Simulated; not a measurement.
# YBe13: a trial structure relaxed, part 2 of 2

Aim: relax YBe13 from this start, structure listed in a database for this formula (Fm-3c, No. 226), and see where it ends.

DFT PBE, scalar-relativistic, plane waves, PAW.

## (3) Full relaxation

The input, input.yaml:

```yaml
crystal:
  lattice:
    - [0.0, 5.10453791, 5.10453791]
    - [5.10453791, 0.0, 5.10453791]
    - [5.10453791, 5.10453791, 0.0]
  atoms:
    - { symbol: "Y", position: [0.25, 0.25, 0.25] }
    - { symbol: "Y", position: [0.75, 0.75, 0.75] }
    - { symbol: Be, position: [0.5, 0.5, 0.5] }
    - { symbol: Be, position: [0.0, 0.0, 0.0] }
    - { symbol: Be, position: [0.78971148, 0.56258985, 0.21028852] }
    - { symbol: Be, position: [0.21028852, 0.43741015, 0.78971148] }
    - { symbol: Be, position: [0.56258985, 0.78971148, 0.43741015] }
    - { symbol: Be, position: [0.43741015, 0.21028852, 0.56258985] }
    - { symbol: Be, position: [0.28971148, 0.93741015, 0.71028852] }
    - { symbol: Be, position: [0.71028852, 0.06258985, 0.28971148] }
    - { symbol: Be, position: [0.93741015, 0.28971148, 0.06258985] }
    - { symbol: Be, position: [0.06258985, 0.71028852, 0.93741015] }
    - { symbol: Be, position: [0.21028852, 0.78971148, 0.56258985] }
    - { symbol: Be, position: [0.78971148, 0.21028852, 0.43741015] }
    - { symbol: Be, position: [0.43741015, 0.56258985, 0.78971148] }
    - { symbol: Be, position: [0.56258985, 0.43741015, 0.21028852] }
    - { symbol: Be, position: [0.71028852, 0.28971148, 0.93741015] }
    - { symbol: Be, position: [0.28971148, 0.71028852, 0.06258985] }
    - { symbol: Be, position: [0.06258985, 0.93741015, 0.28971148] }
    - { symbol: Be, position: [0.93741015, 0.06258985, 0.71028852] }
    - { symbol: Be, position: [0.56258985, 0.21028852, 0.78971148] }
    - { symbol: Be, position: [0.43741015, 0.78971148, 0.21028852] }
    - { symbol: Be, position: [0.78971148, 0.43741015, 0.56258985] }
    - { symbol: Be, position: [0.21028852, 0.56258985, 0.43741015] }
    - { symbol: Be, position: [0.93741015, 0.71028852, 0.28971148] }
    - { symbol: Be, position: [0.06258985, 0.28971148, 0.71028852] }
    - { symbol: Be, position: [0.28971148, 0.06258985, 0.93741015] }
    - { symbol: Be, position: [0.71028852, 0.93741015, 0.06258985] }
basis:
  ecutwfc: 420
kpoints:
  mp_grid: { grid: [6, 6, 6] }
hamiltonian:
  xc: pbe
scf:
  occupations: { method: gaussian, width: 0.1 }
output:
  forces: true
  stress: true
  eigenvalues: true
relax:
  adjacent_minimum: "off"
  f_tol: 0.01
  max_steps: 80
  cell: { stress_tol: 0.05 }
```

The run is started by

```bash
dft run input.yaml --threads 1 --pin off --max-ram 2560MiB --backend cpu --events-out ev --progress --plain --runs-dir out
```

Standard output:

```text
Warning: RAYON_NUM_THREADS=1 ignored (pool sized by the plan → 1); use --threads N
Engine: dft, aarch64-unknown-linux-gnu
Pseudopotentials: kind: paw
Pseudopotential: Y, paw, valence charge 11, recommended cutoff 420 eV (normal), Y.paw
Pseudopotential: Be, paw, valence charge 2, recommended cutoff 420 eV (normal), Be.paw
Functional definition: PBE
  parameter kappa = 0.804
  parameter beta = 0.06672455060314922
  exchange = pbe_x(kappa = kappa, mu = beta*pi^2/3)
  correlation = pbe_c(beta = beta)
Crystal: 28 atoms, lattice volume = 266.011 Å³
Basis set: ecut = 420 eV, 5161 PW (Γ), exchange–correlation on 100×100×100 points (8 copies of the dense FFT grid, shifted against one another)
Bands: 65, of which v1, the nominal top of the filled ones, is band 37 counted from 1 (36 counted from 0)
Symmetry: 48 space group operations
Space group: Fm-3c (ITA 226), of the structure as read, at distance tolerance 6.4e-5 Å
k-points: 16 of 216
Non-local potential: Y, projectors of the file, l = 0: 3, l = 1: 2, l = 2: 2, l = 3: 1
Non-local potential: Be, projectors of the file, l = 0: 2, l = 1: 2, l = 2: 1
PAW form: soft (Blöchl's): semilocal exchange-correlation on the pseudo side does not see the compensation charge
PAW one-centre angular grid: Y, 590 points (default); XC on 64 Gauss nodes
PAW one-centre angular grid: Be, 110 points (default); XC on 64 Gauss nodes
Initial density: superposition of atomic densities (neutral atoms: chi_scale 0, normalization atom), corrected by the library's trained network
Initial wavefunctions: pseudopotential atomic-orbital guess
Functional: x = pbe(κ = 0.804, μ = 0.2195149727645171), c = pbe(β = 0.06672455060314922)
SCF iter   1: F=—  HF=-10114.439421 eV  |F-HF|=—  |Δ(HF+E_count)|=         —  Δρ=2.09e-3  dr2=2.58e-2  ethr=1.77e-3  ⟨swp⟩=7.7  Hψ=6307  notcnv=0  defer=131
preconditioner: auto → Kerker (q_TF=auto, 2.204 Å⁻¹)  [metal: Δε(μ)=0.107 eV  Ē_g=8.194 eV  σ=0.100 eV  W_gap=0.47  n_scr=58 (ndim 8)  ℏωp=17.3 eV  f_vac=0.000  D(μ)=5.40/eV (n_scr^D=26)]
SCF iter   2: F=—  HF=-10114.436823 eV  |F-HF|=—  |Δ(HF+E_count)|=   2.60e-3  Δρ=1.18e-3  dr2=8.01e-3  ethr=3.49e-5  ⟨swp⟩=1.1  Hψ=1202  notcnv=0  defer=156
SCF iter   3: F=—  HF=-10114.434550 eV  |F-HF|=—  |Δ(HF+E_count)|=   2.27e-3  Δρ=1.10e-4  dr2=3.03e-5  ethr=1.08e-5  ⟨swp⟩=2.0  Hψ=1173  notcnv=0  defer=156
SCF iter   4: F=—  HF=-10114.434451 eV  |F-HF|=—  |Δ(HF+E_count)|=   9.96e-5  Δρ=2.30e-5  dr2=1.45e-6  ethr=4.10e-8  ⟨swp⟩=2.9  Hψ=1300  notcnv=0  defer=156
iter 5 did not close the SCF: its close was put off for the readings that it lacked (scf_convergence_deferred on its scf_iter line)
SCF iter   5: F=-10114.434450 eV  HF=-10114.434450 eV  |F-HF|=3.14e-8  |Δ(HF+E_count)|=   2.75e-7  Δρ=4.66e-6  dr2=6.27e-8  ethr=1.95e-9  ⟨swp⟩=1.9  Hψ=1125  notcnv=0  defer=156
SCF iter   6: F=-10114.434450 eV  HF=-10114.434450 eV  |F-HF|=5.28e-11  |Δ(HF+E_count)|=   1.55e-8  Δρ=5.95e-7  dr2=6.47e-10  ethr=8.47e-11  ⟨swp⟩=10.9  Hψ=5570  notcnv=0
SCF 1 converged in 6 iterations: F = -10114.434450 eV  dr2 = 6.47e-10
relax step   1: F+E_penalty+E_count = -10114.43445034 eV  Δ(F+E_penalty+E_count) = +0.000e0 eV  max|allowed force component| = 3.227e-2 eV/Å  Δτ_max = 0.0000 Å  P = -0.884 GPa  Ω = 266.011 Å³  (6 SCF iters, dr2 threshold 1.00e-7 eV, accepted)
Crystal: 28 atoms, lattice volume = 263.980 Å³
Basis set: ecut = 420 eV, 5065 PW (Γ), exchange–correlation on 100×100×100 points (8 copies of the dense FFT grid, shifted against one another)
Initial density: handed on by an earlier stage of this run
Initial wavefunctions: those handed on with the density
iter 1 solved again at ethr=2.43e-6 eV; its pass at ethr=3.10e-3 eV (dr2=1.80e-3 eV) is discarded
SCF iter   1: F=—  HF=-10114.443202 eV  |F-HF|=—  |Δ(HF+E_count)|=         —  Δρ=5.15e-4  dr2=1.85e-3  ethr=2.43e-6  ⟨swp⟩=2.0  Hψ=3921  notcnv=0
preconditioner: auto → Kerker (q_TF=auto, 2.207 Å⁻¹)  [metal: Δε(μ)=0.054 eV  Ē_g=8.232 eV  σ=0.100 eV  W_gap=0.28  n_scr=58 (ndim 8)  ℏωp=17.4 eV  f_vac=0.000  D(μ)=5.13/eV (n_scr^D=26)]
SCF iter   2: F=—  HF=-10114.442790 eV  |F-HF|=—  |Δ(HF+E_count)|=   4.12e-4  Δρ=2.93e-4  dr2=5.82e-4  ethr=2.43e-6  ⟨swp⟩=1.0  Hψ=1040  notcnv=0
SCF iter   3: F=—  HF=-10114.442603 eV  |F-HF|=—  |Δ(HF+E_count)|=   1.87e-4  Δρ=2.94e-5  dr2=3.33e-6  ethr=7.87e-7  ⟨swp⟩=2.0  Hψ=1363  notcnv=0
SCF iter   4: F=-10114.442601 eV  HF=-10114.442601 eV  |F-HF|=6.82e-8  |Δ(HF+E_count)|=   1.31e-6  Δρ=4.19e-6  dr2=9.56e-8  ethr=2.64e-9  ⟨swp⟩=8.2  Hψ=4775  notcnv=0
SCF 2 converged in 4 iterations: F = -10114.442601 eV  dr2 = 9.56e-8
relax step   2: F+E_penalty+E_count = -10114.44260140 eV  Δ(F+E_penalty+E_count) = -8.151e-3 eV  max|allowed force component| = 3.780e-3 eV/Å  Δτ_max = 0.0037 Å  P = -0.096 GPa  Ω = 263.980 Å³  energy of the carried Pulay correction = +4.339e-4 eV  (4 SCF iters, dr2 threshold 1.95e-6 eV, accepted)
Crystal: 28 atoms, lattice volume = 263.772 Å³
iter 1 solved again at ethr=2.83e-8 eV; its pass at ethr=3.10e-3 eV (dr2=2.09e-5 eV) is discarded
SCF iter   1: F=—  HF=-10114.442742 eV  |F-HF|=—  |Δ(HF+E_count)|=         —  Δρ=5.37e-5  dr2=2.02e-5  ethr=2.83e-8  ⟨swp⟩=2.1  Hψ=3513  notcnv=0
preconditioner: auto → Kerker (q_TF=auto, 2.207 Å⁻¹)  [metal: Δε(μ)=0.050 eV  Ē_g=8.237 eV  σ=0.100 eV  W_gap=0.27  n_scr=58 (ndim 8)  ℏωp=17.4 eV  f_vac=0.000  D(μ)=5.15/eV (n_scr^D=26)]
SCF iter   2: F=—  HF=-10114.442740 eV  |F-HF|=—  |Δ(HF+E_count)|=   1.97e-6  Δρ=3.11e-5  dr2=6.52e-6  ethr=2.73e-8  ⟨swp⟩=1.0  Hψ=1040  notcnv=0
SCF iter   3: F=—  HF=-10114.442738 eV  |F-HF|=—  |Δ(HF+E_count)|=   2.25e-6  Δρ=3.18e-6  dr2=4.69e-8  ethr=8.81e-9  ⟨swp⟩=2.8  Hψ=1466  notcnv=0
SCF iter   4: F=-10114.442738 eV  HF=-10114.442738 eV  |F-HF|=9.09e-11  |Δ(HF+E_count)|=   1.63e-8  Δρ=5.61e-7  dr2=5.83e-10  ethr=3.09e-11  ⟨swp⟩=5.7  Hψ=3192  notcnv=0
SCF 3 converged in 4 iterations: F = -10114.442738 eV  dr2 = 5.83e-10
relax step   3: F+E_penalty+E_count = -10114.44273761 eV  Δ(F+E_penalty+E_count) = -1.362e-4 eV  max|allowed force component| = 1.823e-3 eV/Å  Δτ_max = 0.0004 Å  P = -0.008 GPa  Ω = 263.772 Å³  energy of the carried Pulay correction = +4.787e-4 eV  (4 SCF iters, dr2 threshold 2.28e-8 eV, accepted)
Initial wavefunctions: pseudopotential atomic-orbital guess (no wavefunctions were taken with the density)
iter 1 solved again at ethr=2.75e-9 eV; its pass at ethr=3.10e-3 eV (dr2=2.03e-6 eV) is discarded
SCF iter   1: F=—  HF=-10114.442202 eV  |F-HF|=—  |Δ(HF+E_count)|=         —  Δρ=7.05e-6  dr2=1.45e-8  ethr=2.75e-9  ⟨swp⟩=4.9  Hψ=9882  notcnv=0
SCF iter   2: F=—  HF=-10114.442208 eV  |F-HF|=—  |Δ(HF+E_count)|=   5.32e-6  Δρ=3.71e-6  dr2=3.72e-9  ethr=1.95e-11  ⟨swp⟩=2.0  Hψ=1570  notcnv=0
SCF iter   3: F=-10114.442208 eV  HF=-10114.442208 eV  |F-HF|=3.55e-10  |Δ(HF+E_count)|=   2.86e-8  Δρ=4.62e-7  dr2=1.43e-10  ethr=1.00e-12  ⟨swp⟩=7.2  Hψ=4350  notcnv=0
SCF 4 converged in 3 iterations: F = -10114.442208 eV  dr2 = 1.43e-10
relax step   4: F+E_penalty+E_count = -10114.44220775 eV  Δ(F+E_penalty+E_count) = +5.299e-4 eV  max|allowed force component| = 1.832e-3 eV/Å  Δτ_max = 0.0000 Å  P = -0.010 GPa  Ω = 263.772 Å³  stress off target by 1.05e-2 GPa  SCF on the basis re-selected at this cell (its energy is not comparable with the rows above)  (3 SCF iters)
basis re-selected at this cell: Δ(F+E_penalty+E_count) = +5.299e-4 eV, ΔP = -0.003 GPa vs the last step (what re-selecting the basis moved, of the pressure what is left beyond the Pulay correction that the steps carried, after the strain that the cell walked since its last selection, with what the two solves' SCF thresholds leave and, on support functions, any second-order correction that the steps lacked; it is no measure of the basis error at this ecutwfc). This SCF's stress stands 1.05e-2 GPa from its target on what of the cell is left free (relax.cell.stress_tol is 5.00e-2 GPa) and its largest allowed force component is 1.83e-3 eV/Å (relax.f_tol is 1.00e-2 eV/Å): within both
SCF converged after 3 iterations
Free energy (F): -10114.442208 eV
Harris-Foulkes:  -10114.442208 eV  (|F-HF|=3.55e-10)
Internal energy: -10114.416476 eV  (E = F + TS)
E sigma→0 (E₀):  -10114.429342 eV
Entropy (-TS):   -0.025732 eV (-0.919 meV/atom)
Fermi energy:    8.109780 eV
--- Per-component energies (eV) ---
  E_band       = -67.178242
  E_kinetic    = 1153.039408
  E_local      = -1273.145630  (includes V_loc(G=0)·N_el)
  E_nonlocal   = 217.697457
  E_hartree    = 459.542470
  E_xc         = -861.437092
  E_vxc        = -939.755398  (∫ρ·V_xc dr)
  E_paw        = -7200.266740  (= ΣΔE_a)
  E_vpaw       = -144.099199  (= ΣTr[D̂ρ^β])
  E_aug_tail   = -0.000009  (compensation charges beyond the density's cutoff)
  E_ewald      = -2609.846339
  E_smearing   = -0.025732  (= −TS)
  E_closure    = -0.000000  (closes the sum)
  Σ components = -10114.442208   (vs F -10114.442208, Δ=0.00e0)
--- Forces (eV/Å), atoms counted from 1 ---
  atom   1  Y     -0.00000000     0.00000000     0.00000000
  atom   2  Y      0.00000000    -0.00000000    -0.00000000
  atom   3  Be     0.00000000     0.00000000    -0.00000000
  atom   4  Be     0.00000000     0.00000000     0.00000000
  atom   5  Be     0.00183174    -0.00000000     0.00003020
  atom   6  Be    -0.00183174     0.00000000    -0.00003020
  atom   7  Be    -0.00183174     0.00000000     0.00003020
  atom   8  Be     0.00183174    -0.00000000    -0.00003020
  atom   9  Be    -0.00003020    -0.00000000    -0.00183174
  atom  10  Be     0.00003020     0.00000000     0.00183174
  atom  11  Be     0.00003020     0.00000000    -0.00183174
  atom  12  Be    -0.00003020    -0.00000000     0.00183174
  atom  13  Be     0.00003020     0.00183174     0.00000000
  atom  14  Be    -0.00003020    -0.00183174    -0.00000000
  atom  15  Be     0.00003020    -0.00183174     0.00000000
  atom  16  Be    -0.00003020     0.00183174    -0.00000000
  atom  17  Be    -0.00183174    -0.00003020     0.00000000
  atom  18  Be     0.00183174     0.00003020    -0.00000000
  atom  19  Be    -0.00183174     0.00003020     0.00000000
  atom  20  Be     0.00183174    -0.00003020    -0.00000000
  atom  21  Be    -0.00000000     0.00003020     0.00183174
  atom  22  Be     0.00000000    -0.00003020    -0.00183174
  atom  23  Be    -0.00000000     0.00003020    -0.00183174
  atom  24  Be     0.00000000    -0.00003020     0.00183174
  atom  25  Be    -0.00000000    -0.00183174    -0.00003020
  atom  26  Be     0.00000000     0.00183174     0.00003020
  atom  27  Be    -0.00000000    -0.00183174     0.00003020
  atom  28  Be     0.00000000     0.00183174    -0.00003020
  max |Σ_I F_I| component: 1.69e-17 eV/Å
--- Stress (GPa, compression-positive) ---
       -0.010478       0.000000      -0.000000
       -0.000000      -0.010478      -0.000000
       -0.000000       0.000000      -0.010478
  P = ⅓ Tr σ = -0.0105 GPa (-0.105 kbar)
--- Band table (eV; the first three rows and the last of 16) ---
  k-point 0: bands = ["-33.6575", "-33.6570", "-13.7605", "-13.7605", "-13.7605", "-13.7485", "-13.7485", "-13.7485", "-1.9466", "0.0819", "0.6541", "0.6541", "0.6541", "2.1054", "2.1054", "2.5339", "2.5339", "2.5339", "2.7100", "2.7100", "2.7100", "3.1690", "4.0811", "5.6414", "5.6414", "5.7518", "5.7518", "5.7518", "6.4426", "6.4426", "6.4426", "6.7969", "6.7969", "6.7969", "8.3135", "8.3135", "8.3135", "9.2224", "9.2224", "9.2224", "9.5537", "9.5537", "9.8451", "9.8451", "9.8451", "10.3044", "10.6095", "10.7181", "10.7181", "10.7181", "11.1311", "11.1311", "12.8703", "12.8703", "12.8703", "13.4713", "13.4713", "13.4713", "13.5536", "14.6286", "14.6286", "14.6286", "14.9964", "14.9964", "15.8741"]
  k-point 1: bands = ["-33.6575", "-33.6571", "-13.7598", "-13.7597", "-13.7597", "-13.7493", "-13.7493", "-13.7493", "-1.8592", "-0.2529", "0.6899", "0.6899", "0.9392", "1.7207", "1.7207", "2.0900", "2.6265", "2.8225", "2.8225", "3.0569", "3.0569", "3.7251", "4.5333", "5.1920", "5.1920", "5.5676", "5.7548", "5.7548", "6.3602", "6.3602", "6.4474", "6.6093", "6.8341", "6.8341", "7.7826", "8.1125", "8.1125", "8.6631", "8.8000", "8.8000", "9.7178", "9.7178", "10.3188", "10.5041", "10.5041", "10.6453", "10.8243", "10.8243", "10.8518", "10.9472", "11.5423", "11.5423", "12.9395", "13.0173", "13.0173", "13.6237", "13.6237", "13.7256", "13.8357", "14.0191", "14.2455", "14.2455", "14.7621", "15.3752", "15.3752"]
  k-point 2: bands = ["-33.6574", "-33.6572", "-13.7577", "-13.7576", "-13.7576", "-13.7517", "-13.7515", "-13.7515", "-1.6067", "-0.7485", "0.8023", "0.8023", "1.1693", "1.3073", "1.3073", "1.6039", "2.9202", "3.1543", "3.1543", "3.8662", "3.8662", "4.3787", "4.4106", "4.4106", "4.9890", "5.4107", "5.6694", "5.6694", "6.0409", "6.0409", "6.2340", "6.5305", "6.6288", "6.6288", "7.2156", "7.8081", "7.9452", "7.9452", "8.3229", "8.3229", "10.5640", "10.5640", "10.6307", "10.9342", "10.9469", "10.9469", "11.3848", "11.4036", "11.4060", "11.4060", "12.1075", "12.1075", "12.8441", "13.2087", "13.2087", "13.2338", "13.7798", "13.7934", "13.7934", "14.0710", "14.0710", "14.5906", "14.5987", "14.5987", "14.7415"]
  k-point 15: bands = ["-33.6573", "-33.6572", "-13.7623", "-13.7618", "-13.7581", "-13.7511", "-13.7475", "-13.7471", "-1.1274", "-0.8878", "-0.1689", "0.1543", "0.8142", "1.6769", "2.2173", "2.8496", "3.0758", "3.1907", "3.2282", "3.4885", "4.2823", "4.4846", "4.6122", "4.6162", "4.6497", "4.9858", "5.1737", "5.6429", "5.6520", "5.7040", "6.0818", "6.4128", "6.4140", "6.5275", "6.7190", "6.7553", "8.2139", "8.2600", "8.9224", "9.1979", "9.8414", "9.9034", "10.5016", "10.7174", "10.8562", "11.2545", "11.6266", "11.8859", "12.6112", "12.7617", "12.9047", "13.1448", "13.1625", "13.1824", "13.2888", "13.4589", "13.4629", "13.7924", "13.8996", "13.9601", "14.2578", "14.5352", "14.5715", "14.6929", "14.8598"]
--- Relaxed structure (3 steps of the walk, 3 accepted, 1 SCFs on fresh bases) ---
  F+E_penalty+E_count = -10114.44220775 eV   max|allowed force component| = 1.832e-3 eV/Å   (the final SCF, on the basis selected at the relaxed cell)
  cell:  # Å, volume = 263.7718 Å³
    - [4.7769112808396154e-36, 5.090176017942961, 5.090176017942961]
    - [5.090176017942961, -1.7515341363078592e-35, 5.090176017942961]
    - [5.090176017942961, 5.090176017942961, 0.0]
  atoms:
    - { symbol: Y, position: [0.24999999999999997, 0.24999999999999997, 0.24999999999999997] }
    - { symbol: Y, position: [0.7499999999999999, 0.7499999999999999, 0.7499999999999999] }
    - { symbol: Be, position: [0.49999999999999994, 0.49999999999999994, 0.49999999999999994] }
    - { symbol: Be, position: [-1.2468998540716694e-20, 3.3661554995851017e-21, 5.262581133154185e-21] }
    - { symbol: Be, position: [0.7902522090275315, 0.5626531863891244, 0.20974779097246843] }
    - { symbol: Be, position: [0.2097477909724682, 0.4373468136108756, 0.7902522090275317] }
    - { symbol: Be, position: [0.5626531863891242, 0.7902522090275317, 0.4373468136108757] }
    - { symbol: Be, position: [0.4373468136108754, 0.20974779097246837, 0.5626531863891244] }
    - { symbol: Be, position: [0.29025220902753174, 0.9373468136108756, 0.7097477909724681] }
    - { symbol: Be, position: [0.7097477909724683, 0.06265318638912448, 0.2902522090275317] }
    - { symbol: Be, position: [0.9373468136108756, 0.29025220902753174, 0.06265318638912443] }
    - { symbol: Be, position: [0.06265318638912448, 0.7097477909724683, 0.9373468136108754] }
    - { symbol: Be, position: [0.20974779097246837, 0.7902522090275315, 0.5626531863891242] }
    - { symbol: Be, position: [0.7902522090275317, 0.2097477909724682, 0.43734681361087563] }
    - { symbol: Be, position: [0.4373468136108756, 0.5626531863891242, 0.7902522090275316] }
    - { symbol: Be, position: [0.5626531863891244, 0.4373468136108754, 0.20974779097246843] }
    - { symbol: Be, position: [0.7097477909724681, 0.29025220902753174, 0.9373468136108754] }
    - { symbol: Be, position: [0.2902522090275316, 0.7097477909724683, 0.06265318638912448] }
    - { symbol: Be, position: [0.06265318638912437, 0.9373468136108756, 0.29025220902753174] }
    - { symbol: Be, position: [0.9373468136108754, 0.06265318638912448, 0.7097477909724681] }
    - { symbol: Be, position: [0.5626531863891244, 0.20974779097246837, 0.7902522090275315] }
    - { symbol: Be, position: [0.4373468136108756, 0.7902522090275317, 0.2097477909724682] }
    - { symbol: Be, position: [0.7902522090275317, 0.4373468136108756, 0.5626531863891242] }
    - { symbol: Be, position: [0.20974779097246837, 0.5626531863891244, 0.43734681361087535] }
    - { symbol: Be, position: [0.9373468136108756, 0.7097477909724681, 0.2902522090275318] }
    - { symbol: Be, position: [0.06265318638912448, 0.2902522090275316, 0.7097477909724683] }
    - { symbol: Be, position: [0.29025220902753174, 0.06265318638912437, 0.9373468136108756] }
    - { symbol: Be, position: [0.7097477909724683, 0.9373468136108754, 0.06265318638912454] }
```

It took 71 s on 1 thread of Arm Neoverse V2, shared host; peak memory 0.63 GiB.

The steps of the relaxation:

```
step  energy from step 1 (eV/cell)  largest force component (eV/Å)  pressure (GPa)  volume (Å³)
   1                        0.0000                          0.0323           -0.88       266.01
   2                       -0.0082                          0.0038           -0.10       263.98
   3                       -0.0083                          0.0018           -0.01       263.77
   4                       -0.0078                          0.0018           -0.01       263.77
```

Step 1 is the start. Step 4 repeats the geometry before it on a plane-wave basis chosen anew for that cell, so its energy need not be comparable with the rows above.

|  | before | after | change |
| --- | --- | --- | --- |
| a (Å) | 7.219 | 7.199 | -0.3 % |
| b (Å) | 7.219 | 7.199 | -0.3 % |
| c (Å) | 7.219 | 7.199 | -0.3 % |
| volume (Å³/atom) | 9.50 | 9.42 | -0.8 % |
| shortest distance (Å) | 2.140 | 2.138 | -0.1 % |
| space group (0.01 Å) | Fm-3c | Fm-3c | same |

Forces and stress were held to the start's 48 operations: a distortion of lower symmetry was not tested.

## (4) Results

This closing draws on all 2 parts. Changes of volume or cell count from the first structure of part 1.

Formation energies count from the elements, computed with the same settings in runs not shown here.

```
                          quantity                                                                         value
               cell (conventional)  a = 10.180 Å, b = 10.180 Å, c = 10.180 Å, α = 90.00°, β = 90.00°, γ = 90.00°
                       space group                                                               Fm-3c (No. 226)
                            volume                                                                  9.42 Å³/atom
                   gap on the mesh                                                                  none (metal)
formation energy from the elements                                                                -0.186 eV/atom
```

**Reading.** The space group stayed Fm-3c, and from the first guess the volume went from 9.50 to 9.42 Å³/atom. With -0.19 eV/atom it lies under the elements, which doesn't yet make it stable against other compounds of them.
